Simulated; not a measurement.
# AlNi: magnetic states

This session on AlNi sets out to make a base run at the listed cell, then find which magnetic order is lowest.

Program: an electronic-structure code. Level of theory: DFT PBE, scalar-relativistic, plane waves, PAW for the base; runs at other levels say so in their headings and inputs. These are calculated values, not measurements.

### Step 1. The starting structure

The structure is monoclinic, space group C2/m (No. 12). Conventional cell: a = 4.601 Å, b = 2.789 Å, c = 4.111 Å, α = 90.00°, β = 109.27°, γ = 90.00°. Al (site symmetry 2/m) is surrounded by 6 Ni at 2.48 to 2.53 Å and 6 Al at 2.69 to 2.79 Å. Ni (site symmetry 2/m) is surrounded by 6 Al at 2.48 to 2.53 Å and 6 Ni at 2.69 to 2.79 Å.

Cell or atoms stand a little off a more symmetric structure (R-3m at a tolerance of 0.3 Å), so results at this geometry aren't those of that ideal crystal.

Structure file:

```xyz
2
Lattice="2.3007 -1.3947 0.0000 2.3007 1.3947 0.0000 -1.3565 0.0000 3.8808" Properties=species:S:1:pos:R:3 pbc="T T T"
Al    0.0000    0.0000    0.0000
Ni    1.6225    0.0000    1.9404
```

Source of the structure: the Materials Project (structure only). It is taken as it stands there.

### Step 2. A first look at the start

File input.yaml:

```yaml
crystal:
  lattice:
    - [2.300681, -1.39468, 0.0]
    - [2.300681, 1.39468, 0.0]
    - [-1.356451, 0.0, 3.880838]
  atoms:
    - { symbol: Al, position: [0.0, 0.0, 0.0] }
    - { symbol: Ni, position: [0.5, 0.5, 0.5], spin: 2.0 }
basis:
  ecutwfc: 420
kpoints:
  mp_grid: { grid: [8, 8, 6] }
hamiltonian:
  xc: pbe
scf:
  occupations: { method: gaussian, width: 0.1 }
output:
  forces: true
  stress: true
  eigenvalues: true
  populations: true
magnetization:
  spin_polarized: true
```

On the command line:

```console
dft run input.yaml --threads 1 --pin off --max-ram 2560MiB --backend cpu --events-out ev --progress --plain --runs-dir out
```

What it wrote (excerpt; [...] marks lines left out):

```text
[...]
WARN: the starting moments were not kept: the SCF closed with an absolute magnetisation of 3.6e-7 μB, where they sum to 2 μB in size (1 site). That is at most 0.1 of that sum. Measured as dr2_m measures the in/out step, that magnetisation stands 6.3e-14 eV from none, at or under the [...]
SCF converged after 12 iterations
Magnetization: -0.0000 μB (10.5000 up, 10.5000 down)
Absolute magnetization: 0.0000 μB (∫|ρ↑−ρ↓|, with the PAW one-centre terms)
Spin contamination: 0.0000 ħ² per cell (⟨S²⟩ above its minimum at these occupations)
Per-site moments (μB) at R_I (Å): [(-5.5556405996087755e-8, 1.0246576410865735), (6.641619593053892e-8, 1.0246576410865735)]
Free energy (F): -6378.034765 eV
[...]
E sigma→0 (E₀):  -6378.032489 eV
Entropy (-TS):   -0.004552 eV (-2.276 meV/atom)
Fermi energy:    13.168854 eV
[...]
--- Forces (eV/Å), atoms counted from 1 ---
  atom   1  Al     0.00000000     0.00000000     0.00000000
  atom   2  Ni     0.00000000     0.00000000    -0.00000000
[...]
--- Stress (GPa, compression-positive) ---
        2.523818      -0.000000      -0.749734
       -0.000000       0.575407      -0.000000
       -0.749734      -0.000000       2.441253
  P = ⅓ Tr σ = 1.8468 GPa (18.468 kbar)
--- Band table (eV; the first three rows and the last of 228) ---
  k-point 0 ↑: bands = ["-89.9617", "-50.5509", "-50.2495", "-50.2347", "2.2685", "9.5186", "11.2821", "11.4277", "11.5813", "11.7746", "11.8993", "15.8580", "26.6580", "27.0457", "27.9877", "28.1880"]
[...]
--- Löwdin populations: 2 sites ---
  site symbol       q [e]    m [muB]
     0     Al      3.2905    -0.0000
     1     Ni     17.5236     0.0000
  spilling = 0.008852 (of n_electrons = 21.000000)
```

It took 10 s on 1 thread of AMD EPYC 7R43 (Zen 3), shared host; peak memory 0.42 GiB.

Site by site:

```
atom  Löwdin electrons
 Al1              3.29
 Ni2             17.52
```

The Löwdin counts miss 0.19 of the 21 electrons, which the atomic orbitals do not span, so they are no charges.

The probe gives pressure 1.8 GPa, largest force 0.00 eV/Å, gap on this mesh none (metal). By this gap the next run takes a mesh of 18×18×12.

### Step 3. The base run, for reference

File input.yaml:

```yaml
crystal:
  lattice:
    - [2.300681, -1.39468, 0.0]
    - [2.300681, 1.39468, 0.0]
    - [-1.356451, 0.0, 3.880838]
  atoms:
    - { symbol: Al, position: [0.0, 0.0, 0.0] }
    - { symbol: Ni, position: [0.5, 0.5, 0.5] }
basis:
  ecutwfc: 420
kpoints:
  mp_grid: { grid: [18, 18, 12] }
hamiltonian:
  xc: pbe
scf:
  occupations: { method: gaussian, width: 0.1 }
output:
  forces: true
  stress: true
  eigenvalues: true
  populations: true
  write_density: true
  write_potential: true
  elf: true
  volumetric_format: npy
```

On the command line:

```console
dft run input.yaml --threads 1 --pin off --max-ram 2560MiB --backend cpu --events-out ev --progress --plain --runs-dir out
```

What it wrote (excerpt; [...] marks lines left out):

```text
Warning: RAYON_NUM_THREADS=1 ignored (pool sized by the plan → 1); use --threads N
[...]
Pseudopotentials: kind: paw
Pseudopotential: Al, paw, valence charge 3, recommended cutoff 420 eV (normal), Al.paw
Pseudopotential: Ni, paw, valence charge 18, recommended cutoff 420 eV (normal), Ni.paw
Functional definition: PBE
[...]
Crystal: 2 atoms, lattice volume = 24.905 Å³
Basis set: ecut = 420 eV, 495 PW (Γ), exchange–correlation on 36×36×60 points (8 copies of the dense FFT grid, shifted against one another)
Bands: 15, of which v1, the nominal top of the filled ones, is band 11 counted from 1 (10 counted from 0)
Symmetry: 4 space group operations
Space group: C2/m (ITA 12), of the structure as read, at distance tolerance 2.9e-5 Å
k-points: 1037 of 3888
[...]
SCF iter   1: F=—  HF=-6378.042830 eV  |F-HF|=—  |Δ(HF+E_count)|=         —  Δρ=4.38e-3  dr2=5.99e-3  ethr=1.77e-3  ⟨swp⟩=4.5  Hψ=71106  notcnv=0
[...]
SCF converged after 6 iterations
Free energy (F): -6378.041760 eV
[...]
E sigma→0 (E₀):  -6378.039860 eV
Entropy (-TS):   -0.003799 eV (-1.899 meV/atom)
Fermi energy:    13.136541 eV
[...]
--- Forces (eV/Å), atoms counted from 1 ---
  atom   1  Al     0.00000000     0.00000000     0.00000000
  atom   2  Ni     0.00000000     0.00000000    -0.00000000
[...]
--- Stress (GPa, compression-positive) ---
        2.603983      -0.000000      -0.714481
       -0.000000       0.849026      -0.000000
       -0.714474      -0.000000       2.152648
  P = ⅓ Tr σ = 1.8686 GPa (18.686 kbar)
--- Band table (eV; the first three rows and the last of 1037) ---
  k-point 0: bands = ["-89.9472", "-50.5473", "-50.2325", "-50.2124", "2.2656", "9.5251", "11.3020", "11.4267", "11.6013", "11.7831", "11.9099", "15.8596", "26.6495", "27.0395", "27.9833"]
[...]
--- Löwdin populations: 2 sites ---
  site symbol       q [e]
     0     Al      3.2890
     1     Ni     17.5269
  spilling = 0.008769 (of n_electrons = 21.000000)
```

Run time: 29 s. Hardware: 1 thread of AMD EPYC 7R43 (Zen 3), shared host; peak memory 0.63 GiB.

By site:

```
atom  Löwdin electrons
 Al1              3.29
 Ni2             17.53
```

The Löwdin counts miss 0.18 of the 21 electrons, which the atomic orbitals do not span, so they are no charges.

The maps below are laid out on this run's own conventional cell (a, b, c = 4.601, 2.789, 4.111 Å).

Density in a lattice plane of the grid's cell (edges 4.60 and 4.11 Å, at 0.000 of the third edge), which holds Al and Ni.

Values in e/Å³, 10 rows by 12 columns:
```
 0.09  0.15  0.21  0.19  0.19  0.21  0.25  0.24  0.25  0.26  0.20  0.10
 0.22  0.23  0.19  0.17  0.18  0.23  0.31  0.34  0.32  0.29  0.25  0.22
 0.24  0.21  0.17  0.16  0.21  0.42  1.09  1.30  0.60  0.32  0.26  0.25
 0.23  0.20  0.18  0.19  0.41  3.07 15.24 10.62  1.47  0.33  0.23  0.22
 0.23  0.21  0.20  0.27  1.23 16.90 55.47 16.90  1.23  0.27  0.20  0.21
 0.23  0.22  0.23  0.33  1.47 10.62 15.24  3.07  0.41  0.19  0.18  0.20
 0.24  0.25  0.26  0.32  0.60  1.30  1.09  0.42  0.21  0.16  0.17  0.21
 0.22  0.22  0.25  0.29  0.32  0.34  0.31  0.23  0.18  0.17  0.19  0.23
 0.09  0.10  0.20  0.26  0.25  0.24  0.25  0.21  0.19  0.19  0.21  0.15
 0.06  0.08  0.19  0.23  0.22  0.22  0.24  0.22  0.22  0.23  0.19  0.08
```
Columns run along the first of these edges and rows up along the second, over one cell in 12 and 10 even steps from the bottom left corner. Atoms in the plane (fractional): Al at (0.00, 0.00), Ni at (0.50, 0.50).

ELF in the same plane.

Values, 10 rows by 12 columns:
```
0.03 0.14 0.44 0.44 0.42 0.47 0.53 0.54 0.56 0.60 0.34 0.03
0.41 0.48 0.41 0.33 0.33 0.37 0.36 0.33 0.38 0.53 0.55 0.40
0.51 0.40 0.30 0.26 0.23 0.21 0.22 0.22 0.21 0.32 0.53 0.57
0.34 0.29 0.26 0.23 0.16 0.29 0.43 0.39 0.23 0.20 0.40 0.41
0.28 0.29 0.31 0.19 0.20 0.46 0.71 0.46 0.20 0.19 0.31 0.29
0.34 0.41 0.40 0.20 0.23 0.39 0.43 0.29 0.16 0.23 0.26 0.29
0.51 0.57 0.53 0.32 0.21 0.22 0.22 0.21 0.23 0.26 0.30 0.40
0.41 0.40 0.55 0.53 0.38 0.33 0.36 0.37 0.33 0.33 0.41 0.48
0.03 0.03 0.34 0.60 0.56 0.54 0.53 0.47 0.42 0.44 0.44 0.14
0.19 0.02 0.30 0.55 0.53 0.53 0.54 0.53 0.53 0.55 0.30 0.02
```
Columns run along the first of these edges and rows up along the second, over one cell in 12 and 10 even steps from the bottom left corner. Atoms in the plane (fractional): Al at (0.00, 0.00), Ni at (0.50, 0.50).

Both are smooth fields of the valence electrons: close to the nuclei they are not physical.

The highest ELF values outside the cores: 0.60 beside Al, off the lines to its neighbours, 1.1 Å from Al.

Read-out: -3189.0199 eV/atom at zero smearing, pressure 1.87 GPa and no gap on the mesh.

### Step 4. Start: large parallel starting moments

File input.yaml:

```yaml
crystal:
  lattice:
    - [2.300681, -1.39468, 0.0]
    - [2.300681, 1.39468, 0.0]
    - [-1.356451, 0.0, 3.880838]
  atoms:
    - { symbol: Al, position: [0.0, 0.0, 0.0] }
    - { symbol: Ni, position: [0.5, 0.5, 0.5], spin: 3.5 }
basis:
  ecutwfc: 420
kpoints:
  mp_grid: { grid: [18, 18, 12] }
hamiltonian:
  xc: pbe
scf:
  occupations: { method: gaussian, width: 0.1 }
  lower_state_search: "off"
output:
  forces: true
  stress: true
  eigenvalues: true
  populations: true
magnetization:
  spin_polarized: true
```

On the command line:

```console
dft run input.yaml --threads 1 --pin off --max-ram 2560MiB --backend cpu --events-out ev --progress --plain --runs-dir out
```

What it wrote (excerpt; [...] marks lines left out):

```text
Warning: RAYON_NUM_THREADS=1 ignored (pool sized by the plan → 1); use --threads N
[...]
Pseudopotentials: kind: paw
Pseudopotential: Al, paw, valence charge 3, recommended cutoff 420 eV (normal), Al.paw
Pseudopotential: Ni, paw, valence charge 18, recommended cutoff 420 eV (normal), Ni.paw
Functional definition: PBE
[...]
Crystal: 2 atoms, lattice volume = 24.905 Å³
Basis set: ecut = 420 eV, 495 PW (Γ), exchange–correlation on 36×36×60 points (8 copies of the dense FFT grid, shifted against one another)
Bands: 17, of which v1, the nominal top of the filled ones, is band 11 counted from 1 (10 counted from 0)
Symmetry: 4 space group operations
Space group: C2/m (ITA 12), of the structure as read, at distance tolerance 2.9e-5 Å
Magnetic group: BNS 12.58 (UNI 65), of the structure as read, at distance tolerance 2.9e-5 Å
k-points: 1037 of 3888
[...]
Starting moments: Σ|m| = 3.5 μB on 1 of 2 sites
[...]
WARN: the starting moments were not kept: the SCF closed with an absolute magnetisation of 1.5e-6 μB, where they sum to 3.5 μB in size (1 site). That is at most 0.1 of that sum. Measured as dr2_m measures the in/out step, that magnetisation stands 2.1e-12 eV from none, at or under the [...]
Spin contamination: 0.0000 ħ² per cell (⟨S²⟩ above its minimum at these occupations)
Per-site moments (μB) at R_I (Å): [(1.1251123025579661e-8, 1.0246576410865735), (-6.721087725135778e-7, 1.0246576410865735)]
Free energy (F): -6378.041760 eV
[...]
E sigma→0 (E₀):  -6378.039860 eV
Entropy (-TS):   -0.003799 eV (-1.899 meV/atom)
Fermi energy:    13.136555 eV
[...]
--- Forces (eV/Å), atoms counted from 1 ---
  atom   1  Al     0.00000000     0.00000000     0.00000000
  atom   2  Ni     0.00000000     0.00000000    -0.00000000
[...]
--- Stress (GPa, compression-positive) ---
        2.603839      -0.000000      -0.714487
       -0.000000       0.848869      -0.000000
       -0.714487      -0.000000       2.152555
  P = ⅓ Tr σ = 1.8684 GPa (18.684 kbar)
--- Band table (eV; the first three rows and the last of 2074) ---
  k-point 0 ↑: bands = ["-89.9472", "-50.5472", "-50.2325", "-50.2123", "2.2656", "9.5251", "11.3020", "11.4267", "11.6013", "11.7831", "11.9099", "15.8596", "26.6496", "27.0396", "27.9834", "28.1783", "30.8604"]
[...]
--- Löwdin populations: 2 sites ---
  site symbol       q [e]    m [muB]
     0     Al      3.2890     0.0000
     1     Ni     17.5269    -0.0000
  spilling = 0.008769 (of n_electrons = 21.000000)
```

Run time: 1.9 min. Hardware: 1 thread of AMD EPYC 7R43 (Zen 3), shared host; peak memory 0.9 GiB.

Read-out: -3189.0199 eV/atom at zero smearing, pressure 1.87 GPa and no gap on the mesh. The moments have vanished. The log warns that the starting moments were lost.

[end of part 1 of 2]
